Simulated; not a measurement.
# Y3Sn: a listed cell, distorted in several ways

Aim: see how energy, forces, stress and gap of Y3Sn answer to further strains and shifts, distortions that keep the symmetry, other functionals. Nothing is relaxed unless a step says so.

Computed with an electronic-structure code (DFT PBEsol, scalar-relativistic, plane waves, PAW, unless a step's input says otherwise).

1 further run of the same task is left out (it didn't finish).

## (1) Starting point

Symmetry: I4/mmm, No. 139, tetragonal system. The conventional cell has a = 4.682 Å, b = 4.682 Å, c = 10.528 Å, α = 90.00°, β = 90.00°, γ = 90.00°. Y (site symmetry -4m2) is surrounded by 8 Y at 3.31 to 3.52 Å and 4 Sn at 3.52 Å. Y (site symmetry 4/mmm) has 4 Sn at 3.31 Å and 8 Y at 3.52 Å as nearest neighbours. Sn (site symmetry 4/mmm) has 12 Y at 3.31 to 3.52 Å as nearest neighbours.

As a file:

```
CELL_PARAMETERS angstrom
-2.34109 2.34109 5.26418
2.34108 -2.34108 5.26418
2.34108 2.34108 -5.26417
ATOMIC_POSITIONS crystal
Y 0.75000 0.25000 0.50000
Y 0.25000 0.75000 0.50000
Y 0.50000 0.50000 0.00000
Sn 0.00000 0.00000 0.00000
```

The structure comes from the Materials Project (structure only).

## (2) A distortion of lower symmetry

Against the listed cell: strain xx, yy, zz, yz, xz, xy = +1.1, +1.1, -0.1, -1.0, +1.0, +0.5 %; atoms moved by 0.03 Å root mean square, at most 0.05 Å.

File input.yaml:

```yaml
crystal:
  lattice:
    - [-2.3018342562, 2.3018342562, 5.2129840348]
    - [2.4071177562, -2.4071177562, 5.3066274348]
    - [2.3253855713, 2.4306690713, -5.2598057347]
  atoms:
    - { symbol: "Y", position: [0.7488180368, 0.2488180368, 0.4976360736] }
    - { symbol: "Y", position: [0.2536945689, 0.7536945689, 0.5073891378] }
    - { symbol: "Y", position: [0.4930911249, 0.4930911249, -0.0138177501] }
    - { symbol: Sn, position: [0.0043962694, 0.0043962694, 0.0087925387] }
basis:
  ecutwfc: 420
kpoints:
  mp_grid: { grid: [12, 12, 12] }
hamiltonian:
  xc: pbesol
scf:
  occupations: { method: gaussian, width: 0.1 }
output:
  forces: true
  stress: true
  eigenvalues: true
```

Standard output (excerpt; [...] marks lines left out):

```text
Warning: RAYON_NUM_THREADS=1 ignored (pool sized by the plan → 1); use --threads N
[...]
Pseudopotentials: kind: paw
Pseudopotential: Y, paw, valence charge 11, recommended cutoff 420 eV (normal), Y.paw
Pseudopotential: Sn, paw, valence charge 14, recommended cutoff 420 eV (normal), Sn.paw
Functional definition: PBEsol
[...]
Crystal: 4 atoms, lattice volume = 117.775 Å³
Basis set: ecut = 420 eV, 2313 PW (Γ), exchange–correlation on 90×90×90 points (8 copies of the dense FFT grid, shifted against one another)
Bands: 29, of which v1, the nominal top of the filled ones, is band 24 counted from 1 (23 counted from 0)
Symmetry: 2 space group operations
Space group: C2 (ITA 5), of the structure as read, at distance tolerance 4.9e-5 Å
k-points: 476 of 1728 (time reversal used)
[...]
SCF iter   1: F=—  HF=-17336.676639 eV  |F-HF|=—  |Δ(HF+E_count)|=         —  Δρ=2.88e-3  dr2=6.45e-3  ethr=1.77e-3  ⟨swp⟩=5.9  Hψ=57244  notcnv=0
[...]
SCF iter   6: F=-17336.676413 eV  HF=-17336.676413 eV  |F-HF|=1.16e-8  |Δ(HF+E_count)|=   3.42e-8  Δρ=2.77e-6  dr2=2.05e-8  ethr=2.13e-10  ⟨swp⟩=7.4  Hψ=51977  notcnv=0
[...]
SCF converged after 6 iterations
Free energy (F): -17336.676413 eV
[...]
E sigma→0 (E₀):  -17336.664938 eV
Entropy (-TS):   -0.022948 eV (-5.737 meV/atom)
Fermi energy:    10.339802 eV
[...]
--- Forces (eV/Å), atoms counted from 1 ---
  atom   1  Y      0.01608213     0.01608213     0.00000000
  atom   2  Y     -0.06788007    -0.06788007    -0.00000000
  atom   3  Y      0.15576770     0.15576770     0.00000000
  atom   4  Sn    -0.10398466    -0.10398466    -0.00000000
[...]
--- Stress (GPa, compression-positive) ---
       -3.753323      -0.362942      -0.453856
       -0.362942      -3.753323       0.453856
       -0.453856       0.453856      -3.039355
  P = ⅓ Tr σ = -3.5153 GPa (-35.153 kbar)
--- Band table (eV; the first three rows and the last of 476) ---
[...]
```

Run time: 55 s. Hardware: 1 thread of an x86-64 CPU, shared host; peak memory 1.1 GiB.

## (3) A distortion that keeps the symmetry

What differs from the listed cell: strain xx, yy, zz, yz, xz, xy = +5.3, +5.3, -3.7, +0.0, +0.0, +0.0 %.

File input.yaml:

```yaml
crystal:
  lattice:
    - [-2.4660287064, 2.4660287064, 5.0713482698]
    - [2.4660287064, -2.4660287064, 5.0713482698]
    - [2.4660287064, 2.4660287064, -5.0713482698]
  atoms:
    - { symbol: "Y", position: [0.75, 0.25, 0.5] }
    - { symbol: "Y", position: [0.25, 0.75, 0.5] }
    - { symbol: "Y", position: [0.5, 0.5, 0.0] }
    - { symbol: Sn, position: [0.0, 0.0, 0.0] }
basis:
  ecutwfc: 420
kpoints:
  mp_grid: { grid: [12, 12, 12] }
hamiltonian:
  xc: pbesol
scf:
  occupations: { method: gaussian, width: 0.1 }
output:
  forces: true
  stress: true
  eigenvalues: true
```

Standard output (excerpt; [...] marks lines left out):

```text
Warning: RAYON_NUM_THREADS=1 ignored (pool sized by the plan → 1); use --threads N
[...]
[... 4 set-up lines as earlier in the session ...]
[...]
Crystal: 4 atoms, lattice volume = 123.362 Å³
Basis set: ecut = 420 eV, 2429 PW (Γ), exchange–correlation on 90×90×90 points (8 copies of the dense FFT grid, shifted against one another)
Bands: 29, of which v1, the nominal top of the filled ones, is band 24 counted from 1 (23 counted from 0)
Symmetry: 16 space group operations
Space group: I4/mmm (ITA 139), of the structure as read, at distance tolerance 5.0e-5 Å
k-points: 163 of 1728
[...]
SCF iter   1: F=—  HF=-17336.459876 eV  |F-HF|=—  |Δ(HF+E_count)|=         —  Δρ=2.88e-3  dr2=1.13e-2  ethr=1.77e-3  ⟨swp⟩=5.8  Hψ=19580  notcnv=0
[...]
SCF iter   6: F=-17336.458729 eV  HF=-17336.458729 eV  |F-HF|=1.73e-8  |Δ(HF+E_count)|=   1.96e-7  Δρ=3.55e-6  dr2=2.70e-8  ethr=2.13e-10  ⟨swp⟩=7.8  Hψ=20602  notcnv=0
[...]
SCF converged after 6 iterations
Free energy (F): -17336.458729 eV
[...]
E sigma→0 (E₀):  -17336.446832 eV
Entropy (-TS):   -0.023794 eV (-5.948 meV/atom)
Fermi energy:    9.814880 eV
[...]
--- Forces (eV/Å), atoms counted from 1 ---
  atom   1  Y     -0.00000000     0.00000000     0.00000000
  atom   2  Y      0.00000000    -0.00000000     0.00000000
  atom   3  Y      0.00000000     0.00000000    -0.00000000
  atom   4  Sn     0.00000000     0.00000000    -0.00000000
[...]
--- Stress (GPa, compression-positive) ---
       -6.552781      -0.000000       0.000000
       -0.000000      -6.552781       0.000000
        0.000000       0.000000      -3.772873
  P = ⅓ Tr σ = -5.6261 GPa (-56.261 kbar)
--- Band table (eV; the first three rows and the last of 163) ---
[...]
```

It took 13 s on 1 thread of an x86-64 CPU, shared host; peak memory 0.76 GiB.

## (4) A change within the space group

Against the listed cell: strain xx, yy, zz, yz, xz, xy = +2.9, +2.9, -3.1, +0.0, +0.0, +0.0 %.

input.yaml: that of step 3 with these lines changed.

```diff
@@ -2,5 +2,5 @@
   lattice:
-    - [-2.4660287064, 2.4660287064, 5.0713482698]
-    - [2.4660287064, -2.4660287064, 5.0713482698]
-    - [2.4660287064, 2.4660287064, -5.0713482698]
+    - [-2.4101235966, 2.4101235966, 5.1035650208]
+    - [2.4101235966, -2.4101235966, 5.1035650208]
+    - [2.4101235966, 2.4101235966, -5.1035650208]
   atoms:
@@ -22 +22,2 @@
   eigenvalues: true
+  populations: true
```

Standard output (excerpt; [...] marks lines left out):

```text
Warning: RAYON_NUM_THREADS=1 ignored (pool sized by the plan → 1); use --threads N
[...]
[... 4 set-up lines as earlier in the session ...]
[...]
Crystal: 4 atoms, lattice volume = 118.580 Å³
Basis set: ecut = 420 eV, 2301 PW (Γ), exchange–correlation on 90×90×90 points (8 copies of the dense FFT grid, shifted against one another)
Bands: 29, of which v1, the nominal top of the filled ones, is band 24 counted from 1 (23 counted from 0)
[... 1 set-up line as earlier in the session ...]
Space group: I4/mmm (ITA 139), of the structure as read, at distance tolerance 4.9e-5 Å
k-points: 163 of 1728
[...]
SCF iter   1: F=—  HF=-17336.641290 eV  |F-HF|=—  |Δ(HF+E_count)|=         —  Δρ=2.94e-3  dr2=9.57e-3  ethr=1.77e-3  ⟨swp⟩=5.9  Hψ=19411  notcnv=0
[...]
SCF converged after 6 iterations
Free energy (F): -17336.640381 eV
[...]
E sigma→0 (E₀):  -17336.628568 eV
Entropy (-TS):   -0.023627 eV (-5.907 meV/atom)
Fermi energy:    10.284384 eV
[...]
--- Forces (eV/Å), atoms counted from 1 ---
  atom   1  Y      0.00000000    -0.00000000     0.00000000
  atom   2  Y      0.00000000    -0.00000000     0.00000000
  atom   3  Y      0.00000000     0.00000000     0.00000000
  atom   4  Sn     0.00000000     0.00000000     0.00000000
[...]
--- Stress (GPa, compression-positive) ---
       -4.783712       0.000000       0.000000
        0.000000      -4.783712       0.000000
        0.000000       0.000000      -2.826785
  P = ⅓ Tr σ = -4.1314 GPa (-41.314 kbar)
--- Band table (eV; the first three rows and the last of 163) ---
[...]
--- Löwdin populations: 4 sites ---
  site symbol       q [e]
     0      Y     10.8181
     1      Y     10.8181
     2      Y     10.8070
     3     Sn     14.4078
  spilling = 0.003169 (of n_electrons = 47.000000)
```

Wall time 15 s (1 thread of an x86-64 CPU, shared host); peak memory 0.73 GiB.

By site:

```csv
atom,Löwdin electrons
Y1,10.82
Y2,10.82
Y3,10.81
Sn4,14.41
```

## (5) Functional and cell changed: r2SCAN

Against the listed cell: strain xx, yy, zz, yz, xz, xy = -1.6, -1.6, -4.6, +0.0, +0.0, +0.0 %.

input.yaml: that of step 4 with these lines changed.

```diff
@@ -2,5 +2,5 @@
   lattice:
-    - [-2.4101235966, 2.4101235966, 5.1035650208]
-    - [2.4101235966, -2.4101235966, 5.1035650208]
-    - [2.4101235966, 2.4101235966, -5.1035650208]
+    - [-2.3036744617, 2.3036744617, 5.0221282335]
+    - [2.3036744617, -2.3036744617, 5.0221282335]
+    - [2.3036744617, 2.3036744617, -5.0221282335]
   atoms:
@@ -11,3 +11,3 @@
 basis:
-  ecutwfc: 420
+  ecutwfc: 500
 kpoints:
@@ -15,3 +15,3 @@
 hamiltonian:
-  xc: pbesol
+  xc: r2scan
 scf:
```

Standard output (excerpt; [...] marks lines left out):

```text
Warning: RAYON_NUM_THREADS=1 ignored (pool sized by the plan → 1); use --threads N
[...]
[... 1 set-up line as earlier in the session ...]
Pseudopotential: Y, paw, valence charge 11, recommended cutoff 500 eV (meta_gga), Y.paw
Pseudopotential: Sn, paw, valence charge 14, recommended cutoff 500 eV (meta_gga), Sn.paw
Functional definition: r2SCAN
[...]
Crystal: 4 atoms, lattice volume = 106.608 Å³
Basis set: ecut = 500 eV, 2703 PW (Γ), exchange–correlation on 180×180×180 points (64 copies of the dense FFT grid, shifted against one another)
Bands: 29, of which v1, the nominal top of the filled ones, is band 24 counted from 1 (23 counted from 0)
[... 1 set-up line as earlier in the session ...]
Space group: I4/mmm (ITA 139), of the structure as read, at distance tolerance 4.7e-5 Å
k-points: 163 of 1728
[...]
SCF converged after 7 iterations
Free energy (F): -17619.445915 eV
[...]
E sigma→0 (E₀):  -17619.434627 eV
Entropy (-TS):   -0.022576 eV (-5.644 meV/atom)
Fermi energy:    11.890082 eV
[...]
--- Forces (eV/Å), atoms counted from 1 ---
  atom   1  Y     -0.00000000    -0.00000000     0.00000000
  atom   2  Y     -0.00000000    -0.00000000     0.00000000
  atom   3  Y      0.00000000     0.00000000     0.00000000
  atom   4  Sn    -0.00000000     0.00000000     0.00000000
[...]
--- Stress (GPa, compression-positive) ---
        3.560922       0.000000       0.000000
        0.000000       3.560922       0.000000
       -0.000000       0.000000       5.878254
  P = ⅓ Tr σ = 4.3334 GPa (43.334 kbar)
--- Band table (eV; the first three rows and the last of 163) ---
[...]
--- Löwdin populations: 4 sites ---
  site symbol       q [e]
     0      Y     10.8267
     1      Y     10.8267
     2      Y     10.7843
     3     Sn     14.4152
  spilling = 0.003128 (of n_electrons = 47.000000)
```

Wall time 30 s (1 thread of an x86-64 CPU, shared host); peak memory 1.1 GiB.

By site:

```csv
atom,Löwdin electrons
Y1,10.83
Y2,10.83
Y3,10.78
Sn4,14.42
```

## (6) A distortion that keeps the symmetry

What differs from the listed cell: strain xx, yy, zz, yz, xz, xy = -1.4, -1.4, -2.9, +0.0, +0.0, +0.0 %.

File input.yaml:

```yaml
crystal:
  lattice:
    - [-2.308614151, 2.308614151, 5.1121982678]
    - [2.308614151, -2.308614151, 5.1121982678]
    - [2.308614151, 2.308614151, -5.1121982678]
  atoms:
    - { symbol: "Y", position: [0.75, 0.25, 0.5] }
    - { symbol: "Y", position: [0.25, 0.75, 0.5] }
    - { symbol: "Y", position: [0.5, 0.5, 0.0] }
    - { symbol: Sn, position: [0.0, 0.0, 0.0] }
basis:
  ecutwfc: 420
kpoints:
  mp_grid: { grid: [12, 12, 12] }
hamiltonian:
  xc: pbesol
scf:
  occupations: { method: gaussian, width: 0.1 }
output:
  forces: true
  stress: true
  eigenvalues: true
```

Standard output (excerpt; [...] marks lines left out):

```text
Warning: RAYON_NUM_THREADS=1 ignored (pool sized by the plan → 1); use --threads N
[...]
[... 4 set-up lines as earlier in the session ...]
[...]
Crystal: 4 atoms, lattice volume = 108.986 Å³
Basis set: ecut = 420 eV, 2137 PW (Γ), exchange–correlation on 90×90×90 points (8 copies of the dense FFT grid, shifted against one another)
Bands: 29, of which v1, the nominal top of the filled ones, is band 24 counted from 1 (23 counted from 0)
[... 1 set-up line as earlier in the session ...]
Space group: I4/mmm (ITA 139), of the structure as read, at distance tolerance 4.8e-5 Å
k-points: 163 of 1728
[...]
SCF iter   1: F=—  HF=-17336.794485 eV  |F-HF|=—  |Δ(HF+E_count)|=         —  Δρ=3.19e-3  dr2=7.07e-3  ethr=1.77e-3  ⟨swp⟩=6.0  Hψ=19673  notcnv=0
[...]
SCF iter   6: F=-17336.793794 eV  HF=-17336.793794 eV  |F-HF|=1.63e-8  |Δ(HF+E_count)|=   5.13e-8  Δρ=2.88e-6  dr2=2.46e-8  ethr=2.13e-10  ⟨swp⟩=7.4  Hψ=17988  notcnv=0
[...]
SCF converged after 6 iterations
Free energy (F): -17336.793794 eV
[...]
E sigma→0 (E₀):  -17336.781908 eV
Entropy (-TS):   -0.023773 eV (-5.943 meV/atom)
Fermi energy:    11.339210 eV
[...]
--- Forces (eV/Å), atoms counted from 1 ---
  atom   1  Y      0.00000000    -0.00000000     0.00000000
  atom   2  Y      0.00000000    -0.00000000     0.00000000
  atom   3  Y     -0.00000000     0.00000000     0.00000000
  atom   4  Sn     0.00000000     0.00000000     0.00000000
[...]
--- Stress (GPa, compression-positive) ---
        0.098055       0.000000       0.000000
        0.000000       0.098055       0.000000
        0.000000       0.000000       0.112701
  P = ⅓ Tr σ = 0.1029 GPa (1.029 kbar)
--- Band table (eV; the first three rows and the last of 163) ---
[...]
```

Run time: 12 s. Hardware: 1 thread of an x86-64 CPU, shared host; peak memory 0.72 GiB.

## (7) A distortion that keeps the symmetry

What differs from the listed cell: strain xx, yy, zz, yz, xz, xy = -1.5, -1.5, +4.5, +0.0, +0.0, +0.0 %.

input.yaml: that of step 6 with these lines changed.

```diff
@@ -2,5 +2,5 @@
   lattice:
-    - [-2.308614151, 2.308614151, 5.1121982678]
-    - [2.308614151, -2.308614151, 5.1121982678]
-    - [2.308614151, 2.308614151, -5.1121982678]
+    - [-2.3060389576, 2.3060389576, 5.5012208002]
+    - [2.3060389576, -2.3060389576, 5.5012208002]
+    - [2.3060389576, 2.3060389576, -5.5012208002]
   atoms:
```

Standard output (excerpt; [...] marks lines left out):

```text
Warning: RAYON_NUM_THREADS=1 ignored (pool sized by the plan → 1); use --threads N
[...]
[... 4 set-up lines as earlier in the session ...]
[...]
Crystal: 4 atoms, lattice volume = 117.018 Å³
Basis set: ecut = 420 eV, 2315 PW (Γ), exchange–correlation on 90×90×90 points (8 copies of the dense FFT grid, shifted against one another)
Bands: 29, of which v1, the nominal top of the filled ones, is band 24 counted from 1 (23 counted from 0)
[... 2 set-up lines as earlier in the session ...]
k-points: 163 of 1728
[...]
SCF iter   1: F=—  HF=-17336.667101 eV  |F-HF|=—  |Δ(HF+E_count)|=         —  Δρ=3.59e-3  dr2=1.69e-2  ethr=1.77e-3  ⟨swp⟩=6.0  Hψ=19935  notcnv=0
[...]
SCF iter   6: F=-17336.665236 eV  HF=-17336.665236 eV  |F-HF|=1.53e-8  |Δ(HF+E_count)|=   4.68e-8  Δρ=3.14e-6  dr2=2.62e-8  ethr=2.13e-10  ⟨swp⟩=7.5  Hψ=17905  notcnv=0
[...]
SCF converged after 6 iterations
Free energy (F): -17336.665236 eV
[...]
E sigma→0 (E₀):  -17336.654904 eV
Entropy (-TS):   -0.020664 eV (-5.166 meV/atom)
Fermi energy:    10.419946 eV
[...]
--- Forces (eV/Å), atoms counted from 1 ---
  atom   1  Y      0.00000000     0.00000000     0.00000000
  atom   2  Y      0.00000000     0.00000000     0.00000000
  atom   3  Y      0.00000000     0.00000000    -0.00000000
  atom   4  Sn     0.00000000     0.00000000    -0.00000000
[...]
--- Stress (GPa, compression-positive) ---
       -1.720485       0.000000       0.000000
        0.000000      -1.720485      -0.000000
        0.000000       0.000000      -5.354925
  P = ⅓ Tr σ = -2.9320 GPa (-29.320 kbar)
--- Band table (eV; the first three rows and the last of 163) ---
[...]
```

It took 13 s on 1 thread of an x86-64 CPU, shared host; peak memory 0.74 GiB.

## (8) Results

| step | case | energy (meV/atom) | pressure (GPa) | largest force (eV/Å) | gap on the mesh (eV) |
| --- | --- | --- | --- | --- | --- |
| 2 | a distortion of lower symmetry | +0.0 | -3.5 | 0.22 | 0.00 |
| 3 | a distortion that keeps the symmetry | +54.5 | -5.6 | 0.00 | 0.00 |
| 4 | a change within the space group | +9.1 | -4.1 | 0.00 | 0.00 |
| 5 | functional and cell changed: r2SCAN | n/a | 4.3 | 0.00 | 0.00 |
| 6 | a distortion that keeps the symmetry | -29.2 | 0.1 | 0.00 | 0.00 |
| 7 | a distortion that keeps the symmetry | +2.5 | -2.9 | 0.00 | 0.00 |

Energies are counted from step 2, with the smearing taken to zero. Other atoms or functionals have another zero of energy (n/a). A gap of 0.00 means none on the mesh at this level.

Among the distorted cells of the listed formula and level the largest force, 0.22 eV/Å, acts on Y3 in step 2. The distorted cells of the listed formula and level show no gap on the mesh.
